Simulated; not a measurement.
## InAg: equation of state with LDA

InAg:

```xyz
2
Lattice="3.4648 0.0000 0.0000 0.0000 3.4648 0.0000 0.0000 0.0000 3.4648" Properties=species:S:1:pos:R:3 pbc="T T T"
In    1.7324    1.7324    1.7324
Ag    0.0000    0.0000    0.0000
```

The cell comes from a database or a generator and needn't be the stable form of this composition.

```json
{"Program": "unnamed code", "Task": "equation of state", "Functional": "LDA", "Potentials or basis": "all-electron LAPW, scalar-relativistic", "Basis error allowed": "0.001 eV/atom", "k mesh": "8 × 8 × 8", "Occupations": "fermi-dirac, width 0.05 eV", "Spin": "no spin polarisation"}
```

| Quantity | Value |
| --- | --- |
| Equilibrium volume | 19.21 Å³/atom (rough: see the caveat) |
| Bulk modulus | 85 GPa (rough) |

Energy against volume, from the lowest point:
| volume (Å³/atom) | energy (meV/atom) |
| --- | --- |
| 19.549 | 0.00 |
| 19.965 | 5.66 |
| 20.381 | 14.99 |
| 20.797 | 27.44 |
| 21.213 | 42.55 |
| 21.629 | 59.94 |
| 22.045 | 79.31 |


Caveat: the minimum lies near or beyond the end of the volumes run.

A run of the LDA equation of state behind this (2 atoms in its input) took 72 s of wall time on one thread of Intel Xeon at 2.7 GHz. The host was shared, and the program was a development build.
